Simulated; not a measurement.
# Al2Ru: substituted relatives, part 4 of 4

Aim: put other elements on the sites of Al2Ru (Al → Ga, Ru → Os; Al → B), relax each crystal within the symmetry of the start, and see how size, gap and stability follow.

DFT PBE, scalar-relativistic, plane waves, PAW.

### 10 The relaxation (B2Ru)

input.yaml

```yaml
crystal:
  lattice:
    - [0.0, 4.0508756067, 3.323886941]
    - [1.9958091793, 0.0, 3.323886941]
    - [1.9958091793, 4.0508756067, 0.0]
  atoms:
    - { symbol: B, position: [0.1297923178, 0.3702076822, 0.1297923178] }
    - { symbol: B, position: [0.3702076822, 0.1297923178, 0.3702076822] }
    - { symbol: B, position: [0.1202076822, 0.8797923178, 0.1202076822] }
    - { symbol: B, position: [0.8797923178, 0.1202076822, 0.8797923178] }
    - { symbol: Ru, position: [0.75, 0.75, 0.75] }
    - { symbol: Ru, position: [0.5, 0.5, 0.5] }
basis:
  ecutwfc: 420
kpoints:
  mp_grid: { grid: [12, 12, 12] }
hamiltonian:
  xc: pbe
scf:
  occupations: { method: gaussian, width: 0.1 }
output:
  forces: true
  stress: true
  eigenvalues: true
relax:
  adjacent_minimum: "off"
  f_tol: 0.01
  max_steps: 60
  cell: { stress_tol: 0.1 }
```

Command:

```
$ dft run input.yaml --threads 1 --pin off --max-ram 2560MiB --backend cpu --events-out ev --progress --plain --runs-dir out
```

Output:

```text
Warning: RAYON_NUM_THREADS=1 ignored (pool sized by the plan → 1); use --threads N
Engine: dft, x86_64-unknown-linux-gnu
Pseudopotentials: kind: paw
Pseudopotential: B, paw, valence charge 3, recommended cutoff 420 eV (normal), B.paw
Pseudopotential: Ru, paw, valence charge 16, recommended cutoff 420 eV (normal), Ru.paw
Functional definition: PBE
  parameter kappa = 0.804
  parameter beta = 0.06672455060314922
  exchange = pbe_x(kappa = kappa, mu = beta*pi^2/3)
  correlation = pbe_c(beta = beta)
Crystal: 6 atoms, lattice volume = 53.746 Å³
Basis set: ecut = 420 eV, 1041 PW (Γ), exchange–correlation on 72×54×64 points (8 copies of the dense FFT grid, shifted against one another)
Bands: 28, of which v1, the nominal top of the filled ones, is band 22 counted from 1 (21 counted from 0)
Symmetry: 8 space group operations
Space group: Fddd (ITA 70), of the structure as read, at distance tolerance 3.8e-5 Å
k-points: 280 of 1728
Non-local potential: B, projectors of the file, l = 0: 2, l = 1: 2, l = 2: 1
Non-local potential: Ru, projectors of the file, l = 0: 3, l = 1: 2, l = 2: 2, l = 3: 1
PAW form: soft (Blöchl's): semilocal exchange-correlation on the pseudo side does not see the compensation charge
PAW one-centre angular grid: B, 110 points (default); XC on 64 Gauss nodes
PAW one-centre angular grid: Ru, 590 points (default); XC on 64 Gauss nodes
Initial density: superposition of atomic densities (neutral atoms: chi_scale 0, normalization atom), corrected by the library's trained network
Initial wavefunctions: pseudopotential atomic-orbital guess
Functional: x = pbe(κ = 0.804, μ = 0.2195149727645171), c = pbe(β = 0.06672455060314922)
SCF iter   1: F=—  HF=-12381.811788 eV  |F-HF|=—  |Δ(HF+E_count)|=         —  Δρ=9.58e-3  dr2=1.72e-2  ethr=1.77e-3  ⟨swp⟩=5.5  Hψ=31463  notcnv=0
preconditioner: auto → Kerker (q_TF=auto, 2.639 Å⁻¹)  [metal: Δε(μ)=0.033 eV  Ē_g=8.135 eV  σ=0.100 eV  W_gap=0.18  n_scr=16 (ndim 8)  ℏωp=26.8 eV  f_vac=0.000  D(μ)=0.30/eV (n_scr^D=0)]
SCF iter   2: F=—  HF=-12381.811191 eV  |F-HF|=—  |Δ(HF+E_count)|=   5.97e-4  Δρ=5.44e-3  dr2=5.77e-3  ethr=3.91e-5  ⟨swp⟩=2.2  Hψ=13339  notcnv=0
SCF iter   3: F=—  HF=-12381.810726 eV  |F-HF|=—  |Δ(HF+E_count)|=   4.65e-4  Δρ=4.15e-4  dr2=4.01e-5  ethr=1.31e-5  ⟨swp⟩=2.1  Hψ=12213  notcnv=0
SCF iter   4: F=—  HF=-12381.810730 eV  |F-HF|=—  |Δ(HF+E_count)|=   3.40e-6  Δρ=8.95e-5  dr2=4.01e-6  ethr=9.12e-8  ⟨swp⟩=2.8  Hψ=13912  notcnv=0
iter 5 did not close the SCF: its close was put off for the readings that it lacked (scf_convergence_deferred on its scf_iter line)
SCF iter   5: F=-12381.810729 eV  HF=-12381.810729 eV  |F-HF|=7.01e-9  |Δ(HF+E_count)|=   5.37e-7  Δρ=1.94e-5  dr2=9.89e-8  ethr=9.11e-9  ⟨swp⟩=2.2  Hψ=10670  notcnv=0
SCF iter   6: F=-12381.810729 eV  HF=-12381.810729 eV  |F-HF|=4.29e-9  |Δ(HF+E_count)|=   2.18e-8  Δρ=4.71e-6  dr2=1.02e-8  ethr=2.25e-10  ⟨swp⟩=5.7  Hψ=33144  notcnv=0
SCF 1 converged in 6 iterations: F = -12381.810729 eV  dr2 = 1.02e-8
relax step   1: F+E_penalty+E_count = -12381.81072908 eV  Δ(F+E_penalty+E_count) = +0.000e0 eV  max|allowed force component| = 1.146e-2 eV/Å  Δτ_max = 0.0000 Å  P = +0.114 GPa  Ω = 53.746 Å³  (6 SCF iters, dr2 threshold 1.00e-7 eV, accepted)
Crystal: 6 atoms, lattice volume = 53.819 Å³
Basis set: ecut = 420 eV, 1049 PW (Γ), exchange–correlation on 72×54×64 points (8 copies of the dense FFT grid, shifted against one another)
Initial density: handed on by an earlier stage of this run
Initial wavefunctions: those handed on with the density
iter 1 solved again at ethr=1.30e-7 eV; its pass at ethr=3.10e-3 eV (dr2=5.71e-5 eV) is discarded
SCF iter   1: F=—  HF=-12381.811096 eV  |F-HF|=—  |Δ(HF+E_count)|=         —  Δρ=3.31e-4  dr2=2.52e-5  ethr=1.30e-7  ⟨swp⟩=3.0  Hψ=39822  notcnv=0
preconditioner: auto → Kerker (q_TF=auto, 2.638 Å⁻¹)  [metal: Δε(μ)=0.018 eV  Ē_g=8.121 eV  σ=0.100 eV  W_gap=0.10  n_scr=16 (ndim 8)  ℏωp=26.8 eV  f_vac=0.000  D(μ)=0.36/eV (n_scr^D=0)]
SCF iter   2: F=—  HF=-12381.811099 eV  |F-HF|=—  |Δ(HF+E_count)|=   2.96e-6  Δρ=1.95e-4  dr2=9.74e-6  ethr=5.73e-8  ⟨swp⟩=1.0  Hψ=7840  notcnv=0
iter 3 did not close the SCF: its close was put off for the readings that it lacked (scf_convergence_deferred on its scf_iter line)
SCF iter   3: F=-12381.811099 eV  HF=-12381.811099 eV  |F-HF|=2.71e-8  |Δ(HF+E_count)|=   1.16e-7  Δρ=1.70e-5  dr2=1.08e-7  ethr=2.21e-8  ⟨swp⟩=2.5  Hψ=11689  notcnv=0
iter 4 did not close the SCF: its close was put off for the readings that it lacked (scf_convergence_deferred on its scf_iter line)
SCF iter   4: F=-12381.811099 eV  HF=-12381.811099 eV  |F-HF|=9.20e-10  |Δ(HF+E_count)|=   1.75e-9  Δρ=3.37e-6  dr2=4.11e-9  ethr=2.45e-10  ⟨swp⟩=2.5  Hψ=12510  notcnv=0
iter 5 did not close the SCF: its close was put off for the readings that it lacked (scf_convergence_deferred on its scf_iter line)
SCF iter   5: F=-12381.811099 eV  HF=-12381.811099 eV  |F-HF|=3.64e-12  |Δ(HF+E_count)|=  2.00e-10  Δρ=6.19e-7  dr2=1.15e-10  ethr=9.33e-12  ⟨swp⟩=2.3  Hψ=13518  notcnv=0
SCF iter   6: F=-12381.811099 eV  HF=-12381.811099 eV  |F-HF|=3.64e-12  |Δ(HF+E_count)|=  1.82e-11  Δρ=1.14e-7  dr2=4.93e-12  ethr=1.00e-12  ⟨swp⟩=1.1  Hψ=17234  notcnv=0
SCF 2 converged in 6 iterations: F = -12381.811099 eV  dr2 = 4.93e-12
relax step   2: F+E_penalty+E_count = -12381.81109879 eV  Δ(F+E_penalty+E_count) = -3.697e-4 eV  max|allowed force component| = 1.449e-2 eV/Å  Δτ_max = 0.0019 Å  P = -0.151 GPa  Ω = 53.819 Å³  energy of the carried Pulay correction = -9.129e-5 eV  (6 SCF iters, dr2 threshold 6.00e-7 eV, accepted)
Basis set: ecut = 420 eV, 1057 PW (Γ), exchange–correlation on 72×54×64 points (8 copies of the dense FFT grid, shifted against one another)
iter 1 solved again at ethr=2.16e-7 eV; its pass at ethr=3.10e-3 eV (dr2=9.53e-5 eV) is discarded
SCF iter   1: F=—  HF=-12381.811243 eV  |F-HF|=—  |Δ(HF+E_count)|=         —  Δρ=3.39e-4  dr2=8.08e-5  ethr=2.16e-7  ⟨swp⟩=2.8  Hψ=37158  notcnv=0
preconditioner: auto → Kerker (q_TF=auto, 2.638 Å⁻¹)  [metal: Δε(μ)=0.008 eV  Ē_g=8.121 eV  σ=0.100 eV  W_gap=0.04  n_scr=16 (ndim 8)  ℏωp=26.8 eV  f_vac=0.000  D(μ)=0.38/eV (n_scr^D=0)]
SCF iter   2: F=—  HF=-12381.811236 eV  |F-HF|=—  |Δ(HF+E_count)|=   7.03e-6  Δρ=1.86e-4  dr2=2.43e-5  ethr=1.84e-7  ⟨swp⟩=1.0  Hψ=7840  notcnv=0
SCF iter   3: F=—  HF=-12381.811230 eV  |F-HF|=—  |Δ(HF+E_count)|=   5.26e-6  Δρ=3.06e-5  dr2=9.17e-7  ethr=5.52e-8  ⟨swp⟩=2.2  Hψ=11626  notcnv=0
iter 4 did not close the SCF: its close was put off for the readings that it lacked (scf_convergence_deferred on its scf_iter line)
SCF iter   4: F=-12381.811230 eV  HF=-12381.811230 eV  |F-HF|=1.87e-9  |Δ(HF+E_count)|=   2.32e-7  Δρ=7.28e-6  dr2=1.54e-8  ethr=2.08e-9  ⟨swp⟩=2.1  Hψ=11223  notcnv=0
iter 5 did not close the SCF: its close was put off for the readings that it lacked (scf_convergence_deferred on its scf_iter line)
SCF iter   5: F=-12381.811230 eV  HF=-12381.811230 eV  |F-HF|=2.00e-11  |Δ(HF+E_count)|=  4.71e-10  Δρ=1.17e-6  dr2=4.83e-10  ethr=3.51e-11  ⟨swp⟩=2.5  Hψ=13646  notcnv=0
SCF iter   6: F=-12381.811230 eV  HF=-12381.811230 eV  |F-HF|=7.28e-12  |Δ(HF+E_count)|=  4.55e-11  Δρ=1.93e-7  dr2=1.48e-11  ethr=1.10e-12  ⟨swp⟩=1.0  Hψ=21488  notcnv=0
SCF 3 converged in 6 iterations: F = -12381.811230 eV  dr2 = 1.48e-11
relax step   3: F+E_penalty+E_count = -12381.81123011 eV  Δ(F+E_penalty+E_count) = -1.313e-4 eV  max|allowed force component| = 1.321e-2 eV/Å  Δτ_max = 0.0018 Å  P = -0.083 GPa  Ω = 53.819 Å³  energy of the carried Pulay correction = -9.066e-5 eV  (6 SCF iters, dr2 threshold 2.33e-7 eV, accepted)
Crystal: 6 atoms, lattice volume = 53.811 Å³
iter 1 solved again at ethr=8.66e-8 eV; its pass at ethr=3.10e-3 eV (dr2=3.81e-5 eV) is discarded
SCF iter   1: F=—  HF=-12381.811282 eV  |F-HF|=—  |Δ(HF+E_count)|=         —  Δρ=2.15e-4  dr2=3.70e-5  ethr=8.66e-8  ⟨swp⟩=2.4  Hψ=36100  notcnv=0
preconditioner: auto → Kerker (q_TF=auto, 2.638 Å⁻¹)  [metal: Δε(μ)=0.012 eV  Ē_g=8.122 eV  σ=0.100 eV  W_gap=0.07  n_scr=16 (ndim 8)  ℏωp=26.8 eV  f_vac=0.000  D(μ)=0.39/eV (n_scr^D=0)]
SCF iter   2: F=—  HF=-12381.811279 eV  |F-HF|=—  |Δ(HF+E_count)|=   3.12e-6  Δρ=1.19e-4  dr2=1.17e-5  ethr=8.40e-8  ⟨swp⟩=1.0  Hψ=7840  notcnv=0
SCF iter   3: F=—  HF=-12381.811276 eV  |F-HF|=—  |Δ(HF+E_count)|=   3.34e-6  Δρ=1.74e-5  dr2=2.99e-7  ethr=2.65e-8  ⟨swp⟩=2.5  Hψ=11525  notcnv=0
iter 4 did not close the SCF: its close was put off for the readings that it lacked (scf_convergence_deferred on its scf_iter line)
SCF iter   4: F=-12381.811276 eV  HF=-12381.811276 eV  |F-HF|=1.00e-9  |Δ(HF+E_count)|=   9.78e-8  Δρ=4.41e-6  dr2=6.77e-9  ethr=6.80e-10  ⟨swp⟩=2.0  Hψ=12662  notcnv=0
iter 5 did not close the SCF: its close was put off for the readings that it lacked (scf_convergence_deferred on its scf_iter line)
SCF iter   5: F=-12381.811276 eV  HF=-12381.811276 eV  |F-HF|=5.09e-11  |Δ(HF+E_count)|=  5.24e-10  Δρ=8.05e-7  dr2=2.73e-10  ethr=1.54e-11  ⟨swp⟩=2.5  Hψ=12665  notcnv=0
SCF iter   6: F=-12381.811276 eV  HF=-12381.811276 eV  |F-HF|=0.00e0  |Δ(HF+E_count)|=  1.46e-11  Δρ=1.32e-7  dr2=3.97e-12  ethr=1.00e-12  ⟨swp⟩=1.1  Hψ=20945  notcnv=0
SCF 4 converged in 6 iterations: F = -12381.811276 eV  dr2 = 3.97e-12
relax step   4: F+E_penalty+E_count = -12381.81127551 eV  Δ(F+E_penalty+E_count) = -4.540e-5 eV  max|allowed force component| = 7.627e-3 eV/Å  Δτ_max = 0.0011 Å  P = -0.008 GPa  Ω = 53.811 Å³  energy of the carried Pulay correction = -8.054e-5 eV  (6 SCF iters, dr2 threshold 3.75e-8 eV, accepted)
Initial wavefunctions: pseudopotential atomic-orbital guess (no wavefunctions were taken with the density)
iter 1 solved again at ethr=5.01e-8 eV; its pass at ethr=3.10e-3 eV (dr2=2.20e-5 eV) is discarded
SCF iter   1: F=—  HF=-12381.811370 eV  |F-HF|=—  |Δ(HF+E_count)|=         —  Δρ=1.66e-5  dr2=1.49e-8  ethr=5.01e-8  ⟨swp⟩=3.6  Hψ=53143  notcnv=0
preconditioner: auto → Kerker (q_TF=auto, 2.638 Å⁻¹)  [metal: Δε(μ)=0.011 eV  Ē_g=8.122 eV  σ=0.100 eV  W_gap=0.06  n_scr=16 (ndim 8)  ℏωp=26.8 eV  f_vac=0.000  D(μ)=0.39/eV (n_scr^D=0)]
SCF iter   2: F=—  HF=-12381.811373 eV  |F-HF|=—  |Δ(HF+E_count)|=   2.37e-6  Δρ=8.48e-6  dr2=3.59e-9  ethr=3.39e-11  ⟨swp⟩=3.0  Hψ=15098  notcnv=0
iter 3 did not close the SCF: its close was put off for the readings that it lacked (scf_convergence_deferred on its scf_iter line)
SCF iter   3: F=-12381.811373 eV  HF=-12381.811373 eV  |F-HF|=1.36e-10  |Δ(HF+E_count)|=   3.73e-8  Δρ=6.44e-7  dr2=4.50e-11  ethr=8.17e-12  ⟨swp⟩=2.0  Hψ=12245  notcnv=0
iter 4 did not close the SCF: its close was put off for the readings that it lacked (scf_convergence_deferred on its scf_iter line)
SCF iter   4: F=-12381.811373 eV  HF=-12381.811373 eV  |F-HF|=3.64e-12  |Δ(HF+E_count)|=  1.46e-10  Δρ=1.36e-7  dr2=4.00e-12  ethr=1.00e-12  ⟨swp⟩=1.1  Hψ=7869  notcnv=0
iter 5 did not close the SCF: its close was put off for the readings that it lacked (scf_convergence_deferred on its scf_iter line)
SCF iter   5: F=-12381.811373 eV  HF=-12381.811373 eV  |F-HF|=0.00e0  |Δ(HF+E_count)|=  1.82e-12  Δρ=1.57e-8  dr2=5.83e-14  ethr=1.00e-12  ⟨swp⟩=1.0  Hψ=7840  notcnv=0
iter 6 did not close the SCF: its close was put off for the readings that it lacked (scf_convergence_deferred on its scf_iter line)
SCF iter   6: F=-12381.811373 eV  HF=-12381.811373 eV  |F-HF|=1.82e-12  |Δ(HF+E_count)|=  1.82e-12  Δρ=3.87e-9  dr2=8.96e-15  ethr=1.00e-12  ⟨swp⟩=1.0  Hψ=7840  notcnv=0
SCF iter   7: F=-12381.811373 eV  HF=-12381.811373 eV  |F-HF|=1.82e-12  |Δ(HF+E_count)|=  1.82e-12  Δρ=8.95e-10  dr2=2.53e-16  ethr=1.00e-12  ⟨swp⟩=1.4  Hψ=17241  notcnv=0
SCF 5 converged in 7 iterations: F = -12381.811373 eV  dr2 = 2.53e-16
relax step   5: F+E_penalty+E_count = -12381.81137272 eV  Δ(F+E_penalty+E_count) = -9.721e-5 eV  max|allowed force component| = 7.678e-3 eV/Å  Δτ_max = 0.0000 Å  P = -0.007 GPa  Ω = 53.811 Å³  stress off target by 6.47e-2 GPa  SCF on the basis re-selected at this cell (its energy is not comparable with the rows above)  (7 SCF iters)
basis re-selected at this cell: Δ(F+E_penalty+E_count) = -9.721e-5 eV, ΔP = +0.002 GPa vs the last step (what re-selecting the basis moved, of the pressure what is left beyond the Pulay correction that the steps carried, after the strain that the cell walked since its last selection, with what the two solves' SCF thresholds leave and, on support functions, any second-order correction that the steps lacked; it is no measure of the basis error at this ecutwfc). This SCF's stress stands 6.47e-2 GPa from its target on what of the cell is left free (relax.cell.stress_tol is 1.00e-1 GPa) and its largest allowed force component is 7.68e-3 eV/Å (relax.f_tol is 1.00e-2 eV/Å): within both
SCF converged after 7 iterations
Free energy (F): -12381.811373 eV
Harris-Foulkes:  -12381.811373 eV  (|F-HF|=1.82e-12)
Internal energy: -12381.809408 eV  (E = F + TS)
E sigma→0 (E₀):  -12381.810390 eV
Entropy (-TS):   -0.001965 eV (-0.328 meV/atom)
Fermi energy:    16.964981 eV
--- Per-component energies (eV) ---
  E_band       = -184.961871
  E_kinetic    = 1218.133617
  E_local      = -3361.579878  (includes V_loc(G=0)·N_el)
  E_nonlocal   = 730.191253
  E_hartree    = 1156.473221
  E_xc         = -510.615004
  E_vxc        = -632.626678  (∫ρ·V_xc dr)
  E_paw        = -7234.534421  (= ΣΔE_a)
  E_vpaw       = -452.026237  (= ΣTr[D̂ρ^β])
  E_aug_tail   = -0.000389  (compensation charges beyond the density's cutoff)
  E_ewald      = -4379.877805
  E_smearing   = -0.001965  (= −TS)
  E_closure    = -0.000000  (closes the sum)
  Σ components = -12381.811373   (vs F -12381.811373, Δ=0.00e0)
--- Forces (eV/Å), atoms counted from 1 ---
  atom   1  B     -0.00000000     0.00767836    -0.00000000
  atom   2  B      0.00000000    -0.00767836     0.00000000
  atom   3  B      0.00000000    -0.00767836     0.00000000
  atom   4  B     -0.00000000     0.00767836    -0.00000000
  atom   5  Ru     0.00000000    -0.00000000     0.00000000
  atom   6  Ru    -0.00000000     0.00000000    -0.00000000
  max |Σ_I F_I| component: 1.73e-17 eV/Å
--- Stress (GPa, compression-positive) ---
        0.000421      -0.000000       0.000000
       -0.000000      -0.064705      -0.000000
        0.000000      -0.000000       0.044631
  P = ⅓ Tr σ = -0.0066 GPa (-0.066 kbar)
--- Band table (eV; the first three rows and the last of 280) ---
  k-point 0: bands = ["-55.8061", "-55.7370", "-26.0317", "-26.0067", "-25.9337", "-25.7592", "-25.5766", "-25.5484", "3.9384", "8.9855", "10.7072", "10.8022", "11.3809", "11.9921", "12.4005", "12.8016", "13.0991", "14.1111", "14.5632", "15.0270", "15.7430", "16.7683", "19.0440", "20.6658", "22.1117", "22.1413", "22.4801", "22.5385"]
  k-point 1: bands = ["-55.8052", "-55.7379", "-26.0325", "-26.0107", "-25.9284", "-25.7590", "-25.5786", "-25.5499", "4.0408", "8.9727", "10.4479", "10.5728", "11.6065", "12.2037", "12.4967", "12.9585", "13.2982", "13.9184", "14.3403", "15.0105", "15.8175", "16.7486", "18.9816", "20.1808", "21.7949", "22.0073", "22.5481", "22.6837"]
  k-point 2: bands = ["-55.8025", "-55.7403", "-26.0348", "-26.0200", "-25.9158", "-25.7573", "-25.5868", "-25.5519", "4.3415", "8.8832", "9.9335", "10.4081", "11.9129", "12.4921", "12.8206", "13.2258", "13.4405", "13.8339", "13.9409", "14.9439", "15.9494", "16.6838", "18.8023", "19.3392", "20.9990", "21.6279", "22.4027", "22.9010"]
  k-point 279: bands = ["-55.7710", "-55.7710", "-26.0572", "-26.0572", "-25.7218", "-25.7218", "-25.6707", "-25.6707", "6.2714", "6.2714", "11.0146", "11.0146", "11.2552", "11.2552", "13.0123", "13.0123", "14.1250", "14.1250", "15.5360", "15.5360", "16.0201", "16.0201", "19.5096", "19.5096", "20.4977", "20.4977", "22.9488", "22.9488"]
--- Relaxed structure (4 steps of the walk, 4 accepted, 1 SCFs on fresh bases) ---
  F+E_penalty+E_count = -12381.81137272 eV   max|allowed force component| = 7.678e-3 eV/Å   (the final SCF, on the basis selected at the relaxed cell)
  cell:  # Å, volume = 53.8108 Å³
    - [5.627520231224813e-19, 4.068181806047915, 3.3149267008211982]
    - [1.9951022166899652, 6.08476001746666e-34, 3.3149267008211982]
    - [1.9951022166899652, 4.068181806047915, 3.3790128044475425e-19]
  atoms:
    - { symbol: B, position: [0.13038615836014575, 0.3696138416398542, 0.13038615836014578] }
    - { symbol: B, position: [0.3696138416398541, 0.1303861583601459, 0.3696138416398541] }
    - { symbol: B, position: [0.11961384163985422, 0.8803861583601458, 0.11961384163985422] }
    - { symbol: B, position: [0.8803861583601456, 0.11961384163985445, 0.8803861583601456] }
    - { symbol: Ru, position: [0.75, 0.75, 0.7499999999999998] }
    - { symbol: Ru, position: [0.49999999999999994, 0.5, 0.5] }
```

It took 2.8 min on 1 thread of Intel Xeon Platinum 8175M at 2.50GHz (Skylake/Cascade Lake), shared host; peak memory 0.67 GiB.

Relaxation path:

```csv
step,E - E(step 1) (eV/cell),largest force component (eV/Å),pressure (GPa),volume (Å³)
1,0.0000,0.0115,0.11,53.75
2,-0.0004,0.0145,-0.15,53.82
3,-0.0005,0.0132,-0.08,53.82
4,-0.0005,0.0076,-0.01,53.81
5,-0.0006,0.0077,-0.01,53.81
```

Step 1 is the start. Step 5 repeats the geometry before it on a plane-wave basis chosen anew for that cell, so its energy need not be comparable with the rows above.

Lengths and angles in the start's conventional setting:

|  | before | after | change |
| --- | --- | --- | --- |
| a (Å) | 3.992 | 3.990 | 0.0 % |
| b (Å) | 6.648 | 6.630 | -0.3 % |
| c (Å) | 8.102 | 8.136 | +0.4 % |
| volume (Å³/atom) | 8.96 | 8.97 | +0.1 % |
| shortest distance (Å) | 1.940 | 1.936 | -0.2 % |
| space group (0.01 Å) | Fddd | Fddd | same |

Forces and stress were held to the start's 8 operations: a distortion of lower symmetry was not tested.

### 11 The crystals compared

```tsv
swap	formula	volume (Å³/atom)	a (Å)	b (Å)	c (Å)	gap (eV)	space group	ΔH_f (eV/atom)
none	Al2Ru	14.05	5.977	5.013	4.672	0.08 i	Fddd (70)	-0.692
Al → Ga, Ru → Os	Ga2Os	14.56	6.053	4.996	4.804	0.68 i	Fddd (70)	-0.145
Al → B	B2Ru	8.97	5.248	3.869	4.531	metal	Fddd (70)	-0.129
```

Lengths are those of the computed cell. Gaps are Kohn-Sham gaps over the whole zone (d direct, i indirect). Formation energies count from the elements' standard states in the same functional (gases as molecules), at zero temperature and without zero-point motion.

### 12 Outcome

The summary covers parts 1 to 4.

| quantity | value |
| --- | --- |
| Al → Ga, Ru → Os (Ga2Os) | 14.56 Å³/atom, gap 0.68 eV, ΔH_f -0.15 eV/atom |
| Al → B (B2Ru) | 8.97 Å³/atom, gap none (metal), ΔH_f -0.13 eV/atom |

In words: Per atom and against the relaxed parent, Ga2Os is the largest of the new crystals (+3.6 %) and B2Ru the smallest (-36.2 %). The start has a gap, but B2Ru comes out metallic. Al2Ru has the lowest formation energy in this structure (-0.69 eV/atom). A negative value alone does not show stability: other structures and competing compounds were not computed. Spin-orbit coupling is left out, which matters for the bands of Os.
